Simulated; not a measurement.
# Ta4N5: optical response

This session takes Ta4N5 and sets out to relax to small forces and stress, compute the optical spectrum, derive Seebeck coefficients and conductivity over τ and compute the clamped-ion elastic constants.

Program: an electronic-structure code. Level of theory: DFT LDA, scalar-relativistic, plane waves, PAW. These are calculated values, not measurements.

## Step 1: Starting point

The structure is tetragonal, space group I4/m (No. 87). The conventional cell has a = 6.784 Å, b = 6.784 Å, c = 4.228 Å, α = 90.00°, β = 90.00°, γ = 90.00°. Ta (site symmetry m) is surrounded by 6 N at 2.06 to 2.19 Å. N (site symmetry 4/m) is surrounded by 4 Ta at 2.06 Å. Around N (site symmetry m) lie 5 Ta at 2.12 to 2.19 Å.

Structure file:

```cif
data_structure
_symmetry_space_group_name_H-M 'P 1'
_symmetry_Int_Tables_number 1
_cell_length_a 5.2423
_cell_length_b 5.2423
_cell_length_c 5.2423
_cell_angle_alpha 99.359
_cell_angle_beta 99.359
_cell_angle_gamma 132.435
_cell_volume 97.30
loop_
_atom_site_label
_atom_site_type_symbol
_atom_site_fract_x
_atom_site_fract_y
_atom_site_fract_z
_atom_site_occupancy
Ta1 Ta 0.78450 0.60494 0.38944 1
Ta2 Ta 0.39506 0.78450 0.17956 1
Ta3 Ta 0.60494 0.21550 0.82044 1
Ta4 Ta 0.21550 0.39506 0.61056 1
N1 N 0.50000 0.50000 0.00000 1
N2 N 0.90804 0.30615 0.21419 1
N3 N 0.69385 0.90804 0.60189 1
N4 N 0.30615 0.09196 0.39811 1
N5 N 0.09196 0.69385 0.78581 1
```

It goes back to an entry of the Materials Project, which need not be the stable form.

It is the result of an earlier relaxation at this level (volume 10.81 Å³/atom; gap on the mesh: none (metal)).

## Step 2: Tight relaxation for the response runs, with the smearing for a metal

Response runs need a geometry at rest under their own mesh and occupations; hence this stricter relaxation.

Input file input.yaml:

```yaml
crystal:
  lattice:
    - [-3.3920999457, 3.3920999457, 2.1140709487]
    - [3.3920999457, -3.3920999457, 2.1140709487]
    - [3.3920999457, 3.3920999457, -2.1140709487]
  atoms:
    - { symbol: Ta, position: [0.7844968744, 0.604938189, 0.3894350634] }
    - { symbol: Ta, position: [0.395061811, 0.7844968744, 0.1795586855] }
    - { symbol: Ta, position: [0.604938189, 0.2155031256, 0.8204413145] }
    - { symbol: Ta, position: [0.2155031256, 0.395061811, 0.6105649366] }
    - { symbol: "N", position: [0.5, 0.5, 0.0] }
    - { symbol: "N", position: [0.9080439333, 0.3061506383, 0.2141945716] }
    - { symbol: "N", position: [0.6938493617, 0.9080439333, 0.601893295] }
    - { symbol: "N", position: [0.3061506383, 0.0919560667, 0.398106705] }
    - { symbol: "N", position: [0.0919560667, 0.6938493617, 0.7858054284] }
basis:
  ecutwfc: 420
kpoints:
  mp_grid: { grid: [10, 10, 10] }
hamiltonian:
  xc: lda
scf:
  occupations: { method: fermi_dirac, width: 0.15 }
output:
  forces: true
  stress: true
  eigenvalues: true
relax:
  adjacent_minimum: "off"
  f_tol: 0.001
  max_steps: 60
  cell: { stress_tol: 0.01 }
```

Command:

```bash
> dft run input.yaml --threads 4 --pin off --max-ram 12288MiB --backend cpu --events-out ev --progress --plain --runs-dir out
```

The program printed:

```text
Warning: RAYON_NUM_THREADS=4 ignored (pool sized by the plan → 4); use --threads N
band count auto-derived: 49 (N_el = 77.0; filled up to band 39; 48 by the electrons, moments and atoms)
Engine: dft, x86_64-unknown-linux-gnu
Pseudopotentials: kind: paw
Pseudopotential: Ta, paw, valence charge 13, recommended cutoff 420 eV (normal), Ta.paw
Pseudopotential: N, paw, valence charge 5, recommended cutoff 420 eV (normal), N.paw
Functional definition: SPW92
  exchange = slater_x
  correlation = pw_c
Crystal: 9 atoms, lattice volume = 97.301 Å³
Basis set: ecut = 420 eV, 1899 PW (Γ)
Bands: 49, of which v1, the nominal top of the filled ones, is band 39 counted from 1 (38 counted from 0)
Symmetry: 8 space group operations
Space group: I4/m (ITA 87), of the structure as read, at distance tolerance 4.6e-5 Å
k-points: 144 of 1000
Non-local potential: Ta, projectors of the file, l = 0: 3, l = 1: 2, l = 2: 2, l = 3: 1
Non-local potential: N, projectors of the file, l = 0: 2, l = 1: 2, l = 2: 1
PAW form: soft (Blöchl's): semilocal exchange-correlation on the pseudo side does not see the compensation charge
PAW frozen core: Ta, regenerated for the run's functional, and the local potential with it (the file was generated under x = pbe(κ = 0.804, μ = 0.2195149727645171), c = pbe(β = 0.06672455060314922))
PAW frozen core: N, regenerated for the run's functional, and the local potential with it (the file was generated under x = pbe(κ = 0.804, μ = 0.2195149727645171), c = pbe(β = 0.06672455060314922))
PAW one-centre angular grid: Ta, 590 points (default); XC on 64 Gauss nodes
PAW one-centre angular grid: N, 110 points (default); XC on 64 Gauss nodes
Initial density: superposition of atomic densities (neutral atoms: chi_scale 0, normalization atom), corrected by the library's trained network
Initial wavefunctions: pseudopotential atomic-orbital guess
Functional: x = slater, c = lda
SCF iter   1: F=—  HF=-40611.702289 eV  |F-HF|=—  |Δ(HF+E_count)|=         —  Δρ=1.46e-2  dr2=2.26e-1  ethr=1.77e-3  ⟨swp⟩=6.5  Hψ=28406  notcnv=0
preconditioner: auto → LDOS  [metal: Δε(μ)=0.020 eV  Ē_g=9.894 eV  σ=0.150 eV  W_gap=0.03  n_scr=36 (ndim 8)  ℏωp=25.3 eV  f_vac=0.016  D(μ)=1.67/eV (n_scr^D=12)  β→1.0]
SCF iter   2: F=—  HF=-40611.758167 eV  |F-HF|=—  |Δ(HF+E_count)|=   5.59e-2  Δρ=2.01e-2  dr2=4.72e-1  ethr=2.94e-4  ⟨swp⟩=2.4  Hψ=13000  notcnv=0
SCF iter   3: F=—  HF=-40611.656122 eV  |F-HF|=—  |Δ(HF+E_count)|=   1.02e-1  Δρ=4.33e-3  dr2=1.95e-2  ethr=2.94e-4  ⟨swp⟩=2.0  Hψ=11371  notcnv=0
SCF iter   4: F=—  HF=-40611.651672 eV  |F-HF|=—  |Δ(HF+E_count)|=   4.45e-3  Δρ=6.45e-4  dr2=3.42e-4  ethr=2.54e-5  ⟨swp⟩=2.0  Hψ=10567  notcnv=0
SCF iter   5: F=—  HF=-40611.651632 eV  |F-HF|=—  |Δ(HF+E_count)|=   3.97e-5  Δρ=8.15e-5  dr2=6.61e-6  ethr=4.44e-7  ⟨swp⟩=2.0  Hψ=10507  notcnv=0
SCF iter   6: F=—  HF=-40611.651631 eV  |F-HF|=—  |Δ(HF+E_count)|=   1.55e-6  Δρ=2.18e-5  dr2=3.35e-7  ethr=8.58e-9  ⟨swp⟩=2.2  Hψ=11224  notcnv=0
SCF iter   7: F=-40611.651631 eV  HF=-40611.651631 eV  |F-HF|=2.29e-8  |Δ(HF+E_count)|=   1.22e-9  Δρ=5.74e-6  dr2=3.57e-8  ethr=1.30e-10  ⟨swp⟩=8.1  Hψ=31676  notcnv=0
SCF 1 converged in 7 iterations: F = -40611.651631 eV  dr2 = 3.57e-8
relax step   1: F+E_penalty+E_count = -40611.65163056 eV  Δ(F+E_penalty+E_count) = +0.000e0 eV  max|allowed force component| = 3.695e-2 eV/Å  Δτ_max = 0.0000 Å  P = +0.121 GPa  Ω = 97.301 Å³  (7 SCF iters, dr2 threshold 1.00e-7 eV, accepted)
Crystal: 9 atoms, lattice volume = 97.361 Å³
Initial density: handed on by an earlier stage of this run
Initial wavefunctions: those handed on with the density
iter 1 solved again at ethr=1.54e-7 eV; its pass at ethr=3.10e-3 eV (dr2=1.18e-4 eV) is discarded
SCF iter   1: F=—  HF=-40611.651619 eV  |F-HF|=—  |Δ(HF+E_count)|=         —  Δρ=3.22e-4  dr2=1.11e-4  ethr=1.54e-7  ⟨swp⟩=2.1  Hψ=31518  notcnv=0
preconditioner: auto → LDOS  [metal: Δε(μ)=0.033 eV  Ē_g=9.977 eV  σ=0.150 eV  W_gap=0.06  n_scr=36 (ndim 8)  ℏωp=25.2 eV  f_vac=0.015  D(μ)=1.69/eV (n_scr^D=12)  β→1.0]
SCF iter   2: F=—  HF=-40611.651648 eV  |F-HF|=—  |Δ(HF+E_count)|=   2.82e-5  Δρ=4.15e-4  dr2=2.64e-4  ethr=1.44e-7  ⟨swp⟩=2.5  Hψ=12393  notcnv=0  recentre
SCF iter   3: F=—  HF=-40611.651591 eV  |F-HF|=—  |Δ(HF+E_count)|=   5.66e-5  Δρ=1.06e-4  dr2=1.15e-5  ethr=1.44e-7  ⟨swp⟩=2.4  Hψ=11153  notcnv=0
SCF iter   4: F=-40611.651588 eV  HF=-40611.651589 eV  |F-HF|=1.49e-7  |Δ(HF+E_count)|=   2.29e-6  Δρ=1.57e-5  dr2=1.99e-7  ethr=4.62e-10  ⟨swp⟩=5.3  Hψ=34330  notcnv=0
SCF 2 converged in 4 iterations: F = -40611.651588 eV  dr2 = 1.99e-7
relax step   2: F+E_penalty+E_count = -40611.65158850 eV  Δ(F+E_penalty+E_count) = +4.207e-5 eV  max|allowed force component| = 1.240e-2 eV/Å  Δτ_max = 0.0016 Å  P = -0.062 GPa  Ω = 97.361 Å³  energy of the carried Pulay correction = -2.501e-4 eV  (4 SCF iters, dr2 threshold 3.56e-7 eV, accepted)
Crystal: 9 atoms, lattice volume = 97.342 Å³
iter 1 solved again at ethr=8.42e-9 eV; its pass at ethr=3.10e-3 eV (dr2=6.48e-6 eV) is discarded
SCF iter   1: F=—  HF=-40611.651692 eV  |F-HF|=—  |Δ(HF+E_count)|=         —  Δρ=7.97e-5  dr2=6.22e-6  ethr=8.42e-9  ⟨swp⟩=2.0  Hψ=31965  notcnv=0
preconditioner: auto → LDOS  [metal: Δε(μ)=0.033 eV  Ē_g=9.979 eV  σ=0.150 eV  W_gap=0.05  n_scr=36 (ndim 8)  ℏωp=25.2 eV  f_vac=0.015  D(μ)=1.69/eV (n_scr^D=12)  β→1.0]
SCF iter   2: F=—  HF=-40611.651694 eV  |F-HF|=—  |Δ(HF+E_count)|=   1.57e-6  Δρ=1.14e-4  dr2=1.50e-5  ethr=8.07e-9  ⟨swp⟩=3.6  Hψ=15427  notcnv=0  recentre
SCF iter   3: F=—  HF=-40611.651690 eV  |F-HF|=—  |Δ(HF+E_count)|=   3.38e-6  Δρ=1.54e-5  dr2=2.82e-7  ethr=8.07e-9  ⟨swp⟩=2.3  Hψ=10355  notcnv=0
SCF iter   4: F=-40611.651690 eV  HF=-40611.651690 eV  |F-HF|=5.31e-9  |Δ(HF+E_count)|=   4.88e-8  Δρ=2.52e-6  dr2=7.20e-9  ethr=3.20e-11  ⟨swp⟩=3.8  Hψ=28994  notcnv=0
SCF 3 converged in 4 iterations: F = -40611.651690 eV  dr2 = 7.20e-9
relax step   3: F+E_penalty+E_count = -40611.65169042 eV  Δ(F+E_penalty+E_count) = -1.019e-4 eV  max|allowed force component| = 4.146e-3 eV/Å  Δτ_max = 0.0004 Å  P = +0.002 GPa  Ω = 97.342 Å³  energy of the carried Pulay correction = -1.704e-4 eV  (4 SCF iters, dr2 threshold 2.46e-8 eV, accepted)
iter 1 solved again at ethr=5.16e-10 eV; its pass at ethr=3.10e-3 eV (dr2=3.97e-7 eV) is discarded
SCF iter   1: F=—  HF=-40611.651692 eV  |F-HF|=—  |Δ(HF+E_count)|=         —  Δρ=2.05e-5  dr2=4.06e-7  ethr=5.16e-10  ⟨swp⟩=2.3  Hψ=30620  notcnv=0
preconditioner: auto → LDOS  [metal: Δε(μ)=0.032 eV  Ē_g=9.978 eV  σ=0.150 eV  W_gap=0.05  n_scr=36 (ndim 8)  ℏωp=25.2 eV  f_vac=0.015  D(μ)=1.69/eV (n_scr^D=12)  β→1.0]
SCF iter   2: F=—  HF=-40611.651692 eV  |F-HF|=—  |Δ(HF+E_count)|=   3.94e-8  Δρ=1.34e-5  dr2=2.76e-7  ethr=5.16e-10  ⟨swp⟩=2.0  Hψ=11929  notcnv=0
SCF iter   3: F=—  HF=-40611.651692 eV  |F-HF|=—  |Δ(HF+E_count)|=   1.02e-7  Δρ=2.61e-6  dr2=7.36e-9  ethr=3.59e-10  ⟨swp⟩=2.0  Hψ=10505  notcnv=0
SCF iter   4: F=-40611.651692 eV  HF=-40611.651692 eV  |F-HF|=5.75e-10  |Δ(HF+E_count)|=   1.90e-9  Δρ=7.81e-7  dr2=6.89e-10  ethr=1.40e-12  ⟨swp⟩=5.1  Hψ=26827  notcnv=0
SCF 4 converged in 4 iterations: F = -40611.651692 eV  dr2 = 6.89e-10
relax step   4: F+E_penalty+E_count = -40611.65169211 eV  Δ(F+E_penalty+E_count) = -1.685e-6 eV  max|allowed force component| = 7.862e-4 eV/Å  Δτ_max = 0.0002 Å  P = +0.001 GPa  Ω = 97.342 Å³  energy of the carried Pulay correction = -1.706e-4 eV  (4 SCF iters, dr2 threshold 1.07e-9 eV, accepted)
Initial wavefunctions: pseudopotential atomic-orbital guess (no wavefunctions were taken with the density)
iter 1 solved again at ethr=5.20e-8 eV; its pass at ethr=3.10e-3 eV (dr2=4.00e-5 eV) is discarded
SCF iter   1: F=—  HF=-40611.651877 eV  |F-HF|=—  |Δ(HF+E_count)|=         —  Δρ=7.27e-5  dr2=1.10e-7  ethr=5.20e-8  ⟨swp⟩=4.3  Hψ=50524  notcnv=0
SCF iter   2: F=—  HF=-40611.651880 eV  |F-HF|=—  |Δ(HF+E_count)|=   2.70e-6  Δρ=2.78e-6  dr2=6.85e-9  ethr=1.42e-10  ⟨swp⟩=2.3  Hψ=12723  notcnv=0
SCF iter   3: F=—  HF=-40611.651880 eV  |F-HF|=—  |Δ(HF+E_count)|=  1.96e-10  Δρ=2.46e-6  dr2=5.69e-9  ethr=8.89e-12  ⟨swp⟩=2.0  Hψ=10479  notcnv=0
SCF iter   4: F=—  HF=-40611.651880 eV  |F-HF|=—  |Δ(HF+E_count)|=   1.25e-9  Δρ=7.58e-7  dr2=5.42e-10  ethr=7.38e-12  ⟨swp⟩=2.0  Hψ=9219  notcnv=0
SCF iter   5: F=—  HF=-40611.651880 eV  |F-HF|=—  |Δ(HF+E_count)|=  1.31e-10  Δρ=1.11e-7  dr2=1.13e-11  ethr=1.00e-12  ⟨swp⟩=2.0  Hψ=9757  notcnv=0
SCF iter   6: F=-40611.651880 eV  HF=-40611.651880 eV  |F-HF|=1.46e-11  |Δ(HF+E_count)|=  1.46e-11  Δρ=9.29e-9  dr2=5.68e-14  ethr=1.00e-12  ⟨swp⟩=7.9  Hψ=33004  notcnv=0
SCF 5 converged in 6 iterations: F = -40611.651880 eV  dr2 = 5.68e-14
relax step   5: F+E_penalty+E_count = -40611.65187994 eV  Δ(F+E_penalty+E_count) = -1.878e-4 eV  max|allowed force component| = 7.570e-4 eV/Å  Δτ_max = 0.0000 Å  P = +0.004 GPa  Ω = 97.342 Å³  stress off target by 4.81e-3 GPa  SCF on the basis re-selected at this cell (its energy is not comparable with the rows above)  (6 SCF iters)
basis re-selected at this cell: Δ(F+E_penalty+E_count) = -1.878e-4 eV, ΔP = +0.003 GPa vs the last step (what re-selecting the basis moved, of the pressure what is left beyond the Pulay correction that the steps carried, after the strain that the cell walked since its last selection, with what the two solves' SCF thresholds leave and, on support functions, any second-order correction that the steps lacked; it is no measure of the basis error at this ecutwfc). This SCF's stress stands 4.81e-3 GPa from its target on what of the cell is left free (relax.cell.stress_tol is 1.00e-2 GPa) and its largest allowed force component is 7.57e-4 eV/Å (relax.f_tol is 1.00e-3 eV/Å): within both
SCF converged after 6 iterations
Free energy (F): -40611.651880 eV
Harris-Foulkes:  -40611.651880 eV  (|F-HF|=1.46e-11)
Internal energy: -40611.521512 eV  (E = F + TS)
E sigma→0 (E₀):  -40611.586696 eV
Entropy (-TS):   -0.130368 eV (-14.485 meV/atom)
Fermi energy:    18.416002 eV
--- Per-component energies (eV) ---
  E_band       = -326.547243
  E_kinetic    = 2132.970811
  E_local      = -3178.667922  (includes V_loc(G=0)·N_el)
  E_nonlocal   = 316.940791
  E_hartree    = 1091.500856
  E_xc         = -1171.048496
  E_vxc        = -1204.349328  (∫ρ·V_xc dr)
  E_paw        = -33188.752820  (= ΣΔE_a)
  E_vpaw       = -576.444389  (= ΣTr[D̂ρ^β])
  E_aug_tail   = 0.001088  (compensation charges beyond the density's cutoff)
  E_ewald      = -6615.901652
  E_core_change = 1.435831  (= ΣΔE_core)
  E_smearing   = -0.130368  (= −TS)
  E_closure    = 0.000000  (closes the sum)
  Σ components = -40611.651880   (vs F -40611.651880, Δ=0.00e0)
--- Forces (eV/Å), atoms counted from 1 ---
  atom   1  Ta    -0.00014162     0.00075699    -0.00000000
  atom   2  Ta     0.00075699     0.00014162     0.00000000
  atom   3  Ta    -0.00075699    -0.00014162     0.00000000
  atom   4  Ta     0.00014162    -0.00075699     0.00000000
  atom   5  N      0.00000000     0.00000000    -0.00000000
  atom   6  N      0.00024971     0.00045548    -0.00000000
  atom   7  N      0.00045548    -0.00024971     0.00000000
  atom   8  N     -0.00045548     0.00024971    -0.00000000
  atom   9  N     -0.00024971    -0.00045548     0.00000000
  max |Σ_I F_I| component: 4.34e-19 eV/Å
--- Stress (GPa, compression-positive) ---
        0.004812       0.000000       0.000000
       -0.000000       0.004812      -0.000000
        0.000000      -0.000000       0.001685
  P = ⅓ Tr σ = 0.0038 GPa (0.038 kbar)
--- Band table (eV; the first three rows and the last of 144) ---
  k-point 0: bands = ["-50.5974", "-50.5163", "-50.5105", "-50.5105", "-17.5562", "-17.5522", "-17.3891", "-17.3891", "-17.3779", "-17.3779", "-17.1907", "-17.0458", "-16.9867", "-16.9363", "-16.8161", "-16.8161", "0.6485", "2.5465", "2.5465", "3.0295", "3.3955", "11.0993", "11.0993", "11.5773", "11.7776", "12.0525", "12.6320", "12.6320", "12.7680", "12.7791", "13.4347", "13.4347", "14.0324", "15.7939", "15.8911", "15.8911", "17.0996", "17.0996", "17.4393", "19.0125", "19.3377", "19.5453", "19.5453", "20.0676", "20.0676", "20.2557", "20.9373", "22.2014", "22.3701"]
  k-point 1: bands = ["-50.5958", "-50.5211", "-50.5103", "-50.5075", "-17.5651", "-17.5402", "-17.4040", "-17.3890", "-17.3785", "-17.3697", "-17.1760", "-17.0354", "-16.9883", "-16.9390", "-16.8336", "-16.8160", "0.7118", "2.4853", "2.5460", "2.9978", "3.4152", "10.9796", "11.0081", "11.7639", "11.8021", "12.0061", "12.5726", "12.7841", "12.8125", "12.9806", "13.4207", "13.4793", "13.9240", "15.5566", "15.6773", "15.8081", "17.0301", "17.0810", "17.6204", "18.7245", "19.2933", "19.5793", "19.8892", "20.0577", "20.0852", "20.4776", "21.1196", "22.2801", "22.5316"]
  k-point 2: bands = ["-50.5910", "-50.5296", "-50.5099", "-50.5043", "-17.5857", "-17.4983", "-17.4403", "-17.4130", "-17.3800", "-17.3276", "-17.1415", "-17.0126", "-16.9921", "-16.9472", "-16.8827", "-16.8159", "0.8935", "2.3476", "2.5427", "2.9054", "3.4343", "10.8230", "10.8932", "11.8717", "11.8894", "12.1520", "12.5832", "12.8254", "13.0522", "13.3036", "13.3801", "13.6137", "13.7614", "14.8628", "15.4207", "15.6277", "16.7219", "16.9898", "17.9086", "18.6306", "19.3326", "19.6490", "19.7079", "20.0699", "20.7541", "20.7838", "21.5593", "22.3650", "22.4065"]
  k-point 143: bands = ["-50.5514", "-50.5514", "-50.5199", "-50.5123", "-17.5914", "-17.5582", "-17.4397", "-17.3251", "-17.3251", "-17.1903", "-17.1005", "-17.1005", "-17.0478", "-17.0478", "-16.9177", "-16.8002", "2.0373", "2.2191", "2.2191", "2.4613", "3.1083", "10.9404", "10.9404", "11.3122", "11.3273", "12.4481", "13.5228", "13.5228", "13.5319", "13.5782", "13.5847", "13.6728", "13.6728", "14.4690", "14.9627", "14.9627", "15.1933", "16.4555", "16.6850", "17.8891", "17.8891", "21.0780", "21.3085", "21.3085", "21.8353", "21.9181", "21.9181", "22.0104", "22.6429"]
--- Relaxed structure (4 steps of the walk, 4 accepted, 1 SCFs on fresh bases) ---
  F+E_penalty+E_count = -40611.65187994 eV   max|allowed force component| = 7.570e-4 eV/Å   (the final SCF, on the basis selected at the relaxed cell)
  cell:  # Å, volume = 97.3421 Å³
    - [-3.3918793059935854, 3.3918793059935854, 2.115242100423633]
    - [3.3918793059935854, -3.3918793059935854, 2.115242100423633]
    - [3.3918793059935854, 3.3918793059935854, -2.115242100423633]
  atoms:
    - { symbol: Ta, position: [0.7846847698126023, 0.6049050531733898, 0.38958982298599215] }
    - { symbol: Ta, position: [0.3950949468266102, 0.7846847698126025, 0.17977971663921244] }
    - { symbol: Ta, position: [0.6049050531733897, 0.2153152301873977, 0.8202202833607873] }
    - { symbol: Ta, position: [0.21531523018739765, 0.39509494682661006, 0.6104101770140077] }
    - { symbol: N, position: [0.5, 0.5, -1.1653018731157559e-21] }
    - { symbol: N, position: [0.9079668567747533, 0.3063401451148924, 0.21430700188964572] }
    - { symbol: N, position: [0.6936598548851076, 0.9079668567747534, 0.601626711659861] }
    - { symbol: N, position: [0.30634014511489244, 0.0920331432252466, 0.398373288340139] }
    - { symbol: N, position: [0.0920331432252466, 0.6936598548851076, 0.7856929981103543] }
```

Wall time 41 s (4 threads of Oxide Virtual Turin-like (Zen 5), shared host); peak memory 0.85 GiB.

Step by step:

```
step  E - E(step 1) (eV/cell)  largest force component (eV/Å)  pressure (GPa)  volume (Å³)
   1                   0.0000                          0.0369            0.12        97.30
   2                   0.0000                          0.0124           -0.06        97.36
   3                  -0.0001                          0.0041            0.00        97.34
   4                  -0.0001                          0.0008            0.00        97.34
   5                  -0.0002                          0.0008            0.00        97.34
```

Step 1 is the start. Step 5 repeats the geometry before it on a plane-wave basis chosen anew for that cell, so its energy need not be comparable with the rows above.

Lengths and angles in the start's conventional setting:

|  | before | after | change |
| --- | --- | --- | --- |
| a (Å) | 6.784 | 6.784 | 0.0 % |
| b (Å) | 6.784 | 6.784 | 0.0 % |
| c (Å) | 4.228 | 4.230 | +0.1 % |
| volume (Å³/atom) | 10.81 | 10.82 | 0.0 % |
| shortest distance (Å) | 2.057 | 2.058 | 0.0 % |
| space group (0.01 Å) | I4/m | I4/m | same |

The run keeps the 8 symmetry operations of the start, so it could not have lowered the symmetry.

(Part 1 of 2 ends here.)
